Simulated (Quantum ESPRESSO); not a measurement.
# MoRh under changes of volume

One of the cells (15.015 Å³/atom); the others are scaled copies at fixed shape and fractional positions:

```
CELL_PARAMETERS angstrom
2.79543 0.00000 0.00000
-1.39772 2.42092 0.00000
0.00000 0.00000 4.43737
ATOMIC_POSITIONS crystal
Rh 0.33333 0.66667 0.00000
Mo 0.00000 0.00000 0.50000
```

The cell comes from a database or a generator and needn't be the stable form of this composition.

| Quantity | Value |
| --- | --- |
| Program | Quantum ESPRESSO 7.5 |
| Functional | PBEsol |
| Potentials or basis | GBRV 1.5 PBEsol |
| Cutoff | 612 eV |
| Density cutoff | 4898 eV |
| k mesh | 11 × 11 × 6 |
| Occupations | fermi-dirac, width 0.05 eV |
| Spin | no spin polarisation |

```tsv
volume (Å³/atom)	energy over the lowest point (meV/atom)	pressure (GPa)
14.114	1.49	3.8
14.414	0.00	-2.4
14.715	9.44	-8.0
15.015	28.65	-12.8
15.315	?	?
15.616	92.03	-21.0
15.916	134.33	-24.4
```

Question: What does the run at 15.315 Å³/atom give?

Answer: Energy over the lowest point 56.50 meV/atom; pressure -17.2 GPa.

Worked out: A Birch-Murnaghan fit of order 3 (a polynomial in V^(-2/3)) to the other rows has its minimum at 14.30 Å³/atom with B0 = V·E''(V) = 291 GPa and B' = 4.6 at fixed shape and positions, which overstates the stiffness. It gives 56.44 meV/atom at 15.315 Å³/atom, against the run's 56.50, and -dE/dV = -17.0 GPa, against -17.2.

Energies are extrapolated to zero smearing.

Run times: 7 timed runs behind this (PBEsol single point; inputs of 2 atoms) took 14 to 18 s of wall time each (median 15 s), on 2 MPI ranks of AMD EPYC 7R43 (Zen 3). Launch command: `OMP_NUM_THREADS=1 mpirun -n 2 pw.x -nk 2 -in pw.in > pw.out`. The hosts were shared with other jobs, which can slow a run.
